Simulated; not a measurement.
**GeH2+ (quartet): wave-function methods side by side, cc-pVTZ**

Aim: climb from Hartree-Fock through coupled cluster and multireference methods for GeH2+ (quartet) at one geometry and basis, and see what each rung misses.

Computed with an electronic-structure code, Gaussian basis. Level: cc-pVTZ, core rule «outside noble gas», up to 14 orbitals frozen.

To be run: UHF; CCSD(T) on ROHF; CCSD(T) on UHF; BCCD(T) on ROHF; CISD; CCSDT(Q) on ROHF; CCSDT(Q) on UHF; CASSCF and MRCISD+Q, 5 electrons in 6 orbitals; CASSCF and MRCISD+Q(relaxed), 5 electrons in 6 orbitals; CASSCF and NEVPT2, 5 electrons in 6 orbitals; Full CI.

16 further runs of the same task are left out: 4 for a known fault of the program, 3 that didn't finish, 9 set aside as unsound or not needed.

**1. The system**

The geometry is a PBE0/def2-TZVP stationary point (not a proven minimum) of the parent state, kept for this charge and spin. No spin-orbit coupling is included. The filled d shell of Ge may be among the frozen orbitals whatever the setting's name suggests; the logs give the count.

3 atoms, charge 1, spin multiplicity 4.

Atoms are counted from 1 here; the program's logs count them from 0.

Bond lengths: Ge1–H2 1.552 Å, Ge1–H3 1.552 Å. Angles: H2–Ge1–H3 120.9°.

Geometry (Å):

```xyz
3

Ge    0.0000   -0.0207    0.0000
H     0.0000    0.7445   -1.3499
H     0.0000    0.7445    1.3499
```

In the tables R marks a restricted open-shell determinant and U an unrestricted one; 'valence' is the active space of 5 electrons in 6 orbitals; energies count from the table's Hartree-Fock row.

**2. UHF**

Contents of in.yaml:

```yaml
crystal:
  periodic: [false, false, false]
  atoms:
    - {symbol: Ge, position_ang: [0.000000, -0.020660, 0.000000]}
    - {symbol: H, position_ang: [0.000000, 0.744460, -1.349862]}
    - {symbol: H, position_ang: [0.000000, 0.744460, 1.349862]}
basis:
  gaussian: {orbitals: cc-pVTZ}
total_charge: 1
magnetization: {spin_polarized: true, initial_magnetization: 3}
hamiltonian: {xc: hf}
output: {orbitals: {seedname: orbitals}}
```

Run with:

```console
dft run in.yaml --threads 1 --pin off --events-out ev --progress --plain --max-ram 2393MiB
```

Log:

```text
Functional definition: HF
  name "HF"
  cite "Fock, Z. Phys. 61, 126 (1930) doi:10.1007/BF01340294"
  parent pbe
  exchange = exact_x
  correlation = 0
587 factors; their error is unknown
mean field evaluation 1: about -56491.3605 eV, gradient 7.4e0 eV
mean field evaluation 2: about -56491.8847 eV, gradient 3.3e0 eV
mean field evaluation 4: about -56492.0256 eV, gradient 5.3e-1 eV
mean field evaluation 8: about -56492.8802 eV, gradient 8.9e-1 eV
mean field evaluation 16: about -56491.3069 eV, gradient 7.4e0 eV
mean field evaluation 32: about -56482.4791 eV, gradient 2.5e1 eV
mean field -56492.88151224 eV, -2076.0751033243 hartree, gradient 2.2e-5 eV, S^2 3.784441; 0 other end points of the search recorded, 0 dependent functions left out
reference -56492.88151224 eV, -2076.0751033243 hartree; 18, 15 occupied and 53, 56 virtual orbitals, 587 factors
Total energy: -56492.88151224 eV, -2076.0751033243 hartree
```

It took 0.78 s on 1 thread of Arm Neoverse V2, shared host.

From the report: ⟨S²⟩ of the determinant 3.784 (pure quartet: 3.75).

**3. CCSD(T) on ROHF**

Changes to in.yaml since step 2:

```diff
@@ -9,4 +9,3 @@
 total_charge: 1
-magnetization: {spin_polarized: true, initial_magnetization: 3}
-hamiltonian: {xc: hf}
-output: {orbitals: {seedname: orbitals}}
+magnetization: {spin_polarized: false, initial_magnetization: 3}
+correlation: {method: ccsd_t, electrons: outside_noble_gas}
```

The command is unchanged.

Log, cut to the lines that bear on the results:

```text
Functional definition: HF
  name "HF"
  cite "Fock, Z. Phys. 61, 126 (1930) doi:10.1007/BF01340294"
  parent pbe
[...]
433 factors; integrals over basis functions are off by at most 5.0e-4 eV
[...]
mean field -56492.60407108 eV, -2076.0649075499 hartree, gradient 1.5e-6 eV, S^2 3.750000; 3 other end points of the search recorded, 0 dependent functions left out
14 core orbitals not correlated: weight in the atoms' cores, before any rotation towards them, 0.999 or more for the frozen orbitals, at most 0.001 for the correlated occupied ones
reference -56492.60407108 eV, -2076.0649075499 hartree; 4, 1 occupied and 53, 56 virtual orbitals, 433 factors
second order -1.81151879 eV of doubles, -0.13658400 eV of singles
cycle   1  -2.24760337 eV  change   -3.0e-1 eV  update   4.9e-2
[...]
cycle  10  -2.39079305 eV  change   -2.4e-6 eV  update   2.1e-6
perturbative correction -0.07343062 eV, -0.0026985257 hartree
Total energy: -56495.06829475 eV, -2076.1554660994 hartree
```

It took 2 s on 1 thread of Arm Neoverse V2, shared host.

From the report: correlation -2.4642 eV; T1 0.025; largest double amplitude 0.09.

**4. CCSD(T) on UHF**

Changes to in.yaml since step 3:

```diff
@@ -9,3 +9,3 @@
 total_charge: 1
-magnetization: {spin_polarized: false, initial_magnetization: 3}
+magnetization: {spin_polarized: true, initial_magnetization: 3}
 correlation: {method: ccsd_t, electrons: outside_noble_gas}
```

The command is unchanged.

Log, cut to the lines that bear on the results:

```text
Functional definition: HF
  name "HF"
  cite "Fock, Z. Phys. 61, 126 (1930) doi:10.1007/BF01340294"
  parent pbe
[...]
433 factors; integrals over basis functions are off by at most 5.0e-4 eV
[...]
mean field -56492.88217696 eV, -2076.0751277524 hartree, gradient 1.3e-6 eV, S^2 3.784441; 2 other end points of the search recorded, 0 dependent functions left out
14 core orbitals not correlated: weight in the atoms' cores, before any rotation towards them, 0.999 or more for the frozen orbitals, at most 0.001 for the correlated occupied ones
reference -56492.88217696 eV, -2076.0751277524 hartree; 4, 1 occupied and 53, 56 virtual orbitals, 433 factors
second order -1.62199505 eV of doubles, -0.00000000 eV of singles
cycle   1  -1.93469888 eV  change   -3.1e-1 eV  update   5.6e-2
[...]
cycle  10  -2.14007050 eV  change   -4.0e-6 eV  update   3.8e-6
perturbative correction -0.06781930 eV, -0.0024923132 hartree
Total energy: -56495.09006676 eV, -2076.1562662060 hartree
```

It took 1.5 s on 1 thread of Arm Neoverse V2, shared host.

From the report: ⟨S²⟩ of the determinant 3.784 (pure quartet: 3.75); correlation -2.2079 eV; T1 0.025; largest double amplitude 0.09.

**5. BCCD(T) on ROHF**

Changes to in.yaml since step 4:

```diff
@@ -9,3 +9,3 @@
 total_charge: 1
-magnetization: {spin_polarized: true, initial_magnetization: 3}
-correlation: {method: ccsd_t, electrons: outside_noble_gas}
+magnetization: {spin_polarized: false, initial_magnetization: 3}
+correlation: {method: bccd_t, electrons: outside_noble_gas}
```

The command is unchanged.

Log, cut to the lines that bear on the results:

```text
Functional definition: HF
  name "HF"
  cite "Fock, Z. Phys. 61, 126 (1930) doi:10.1007/BF01340294"
  parent pbe
[...]
433 factors; integrals over basis functions are off by at most 5.0e-4 eV
[...]
mean field -56492.60407108 eV, -2076.0649075499 hartree, gradient 1.5e-6 eV, S^2 3.750000; 3 other end points of the search recorded, 0 dependent functions left out
14 core orbitals not correlated: weight in the atoms' cores, before any rotation towards them, 0.999 or more for the frozen orbitals, at most 0.001 for the correlated occupied ones
reference -56492.60407108 eV, -2076.0649075499 hartree; 4, 1 occupied and 53, 56 virtual orbitals, 433 factors
second order -1.81151879 eV of doubles, -0.13658400 eV of singles
cycle   1  -2.25838599 eV  change   -3.1e-1 eV  update   4.9e-2
[...]
cycle  10  -2.39004977 eV  change   -1.8e-6 eV  update   2.2e-6
perturbative correction -0.07362836 eV, -0.0027057923 hartree
Total energy: -56495.06774921 eV, -2076.1554460513 hartree
```

Wall time 2.4 s (1 thread of Arm Neoverse V2, shared host).

From the report: correlation -2.4637 eV; largest double amplitude 0.09.

**6. CISD**

Changes to in.yaml since step 5:

```diff
@@ -10,2 +10,2 @@
 magnetization: {spin_polarized: false, initial_magnetization: 3}
-correlation: {method: bccd_t, electrons: outside_noble_gas}
+correlation: {active_space: {ras: {orbitals: [1, 3, 53], electrons: 5, max_holes: 2, max_particles: 2}, fixed_orbitals: true}}
```

Launched as before.

Log:

```text
Functional definition: HF
  name "HF"
  cite "Fock, Z. Phys. 61, 126 (1930) doi:10.1007/BF01340294"
  parent pbe
  exchange = exact_x
  correlation = 0
433 factors; integrals over basis functions are off by at most 5.0e-4 eV
mean field evaluation 1: about -56492.0322 eV, gradient 8.0e0 eV
mean field evaluation 2: about -56492.0357 eV, gradient 8.0e0 eV
mean field evaluation 4: about -56492.5993 eV, gradient 8.8e-1 eV
mean field evaluation 8: about -56492.6041 eV, gradient 6.1e-4 eV
mean field evaluation 16: about -56492.6016 eV, gradient 7.9e-2 eV
mean field -56492.60407108 eV, -2076.0649075499 hartree, gradient 1.5e-6 eV, S^2 3.750000; 2 other end points of the search recorded, 0 dependent functions left out
reference -56492.60407108 eV, -2076.0649075499 hartree; 18, 15 occupied and 53, 56 virtual orbitals, 433 factors
state -56495.01280887 eV, -2076.1534270311 hartree
Total energy: -56495.01280887 eV, -2076.1534270311 hartree
```

Wall time 2.3 s (1 thread of Arm Neoverse V2, shared host).

From the report: 11,542 determinants.

**7. CCSDT(Q) on ROHF**

Changes to in.yaml since step 6:

```diff
@@ -10,2 +10,2 @@
 magnetization: {spin_polarized: false, initial_magnetization: 3}
-correlation: {active_space: {ras: {orbitals: [1, 3, 53], electrons: 5, max_holes: 2, max_particles: 2}, fixed_orbitals: true}}
+correlation: {method: ccsdt_q, electrons: outside_noble_gas}
```

Same command.

Log, cut to the lines that bear on the results:

```text
Functional definition: HF
  name "HF"
  cite "Fock, Z. Phys. 61, 126 (1930) doi:10.1007/BF01340294"
  parent pbe
[...]
800 factors; integrals over basis functions are off by at most 1.3e-7 eV
[...]
mean field -56492.60409410 eV, -2076.0649083959 hartree, gradient 1.9e-6 eV, S^2 3.750000; 3 other end points of the search recorded, 0 dependent functions left out
14 core orbitals not correlated: weight in the atoms' cores, before any rotation towards them, 0.999 or more for the frozen orbitals, at most 0.001 for the correlated occupied ones
reference -56492.60409410 eV, -2076.0649083959 hartree; 4, 1 occupied and 53, 56 virtual orbitals, 800 factors
second order -1.81152426 eV of doubles, -0.13658453 eV of singles
cycle   1  -2.24760115 eV  change   -3.0e-1 eV  update   5.5e-2
[...]
cycle  13  -2.48221621 eV  change    2.6e-7 eV  update   2.4e-7
perturbative correction -0.00226316 eV, -0.0000831697 hartree
Total energy: -56495.08857348 eV, -2076.1562113289 hartree
```

Wall time 17 s (1 thread of Arm Neoverse V2, shared host); peak memory 0.37 GiB.

From the report: correlation -2.4845 eV; T1 0.025; largest double amplitude 0.10.

**8. CCSDT(Q) on UHF**

Changes to in.yaml since step 7:

```diff
@@ -9,3 +9,3 @@
 total_charge: 1
-magnetization: {spin_polarized: false, initial_magnetization: 3}
+magnetization: {spin_polarized: true, initial_magnetization: 3}
 correlation: {method: ccsdt_q, electrons: outside_noble_gas}
```

Launched as before.

Log, cut to the lines that bear on the results:

```text
Functional definition: HF
  name "HF"
  cite "Fock, Z. Phys. 61, 126 (1930) doi:10.1007/BF01340294"
  parent pbe
[...]
800 factors; integrals over basis functions are off by at most 1.3e-7 eV
[...]
mean field -56492.88220095 eV, -2076.0751286342 hartree, gradient 1.4e-6 eV, S^2 3.784441; 2 other end points of the search recorded, 0 dependent functions left out
14 core orbitals not correlated: weight in the atoms' cores, before any rotation towards them, 0.999 or more for the frozen orbitals, at most 0.001 for the correlated occupied ones
reference -56492.88220095 eV, -2076.0751286342 hartree; 4, 1 occupied and 53, 56 virtual orbitals, 800 factors
second order -1.62199912 eV of doubles, -0.00000000 eV of singles
cycle   1  -1.93469552 eV  change   -3.1e-1 eV  update   6.0e-2
[...]
cycle  14  -2.22601864 eV  change    2.6e-7 eV  update   1.3e-7
perturbative correction -0.00205655 eV, -0.0000755769 hartree
Total energy: -56495.11027615 eV, -2076.1570088874 hartree
```

It took 17 s on 1 thread of Arm Neoverse V2, shared host; peak memory 0.35 GiB.

From the report: ⟨S²⟩ of the determinant 3.784 (pure quartet: 3.75); correlation -2.2281 eV; T1 0.025; largest double amplitude 0.10.

(Part 1 of 2 ends here.)
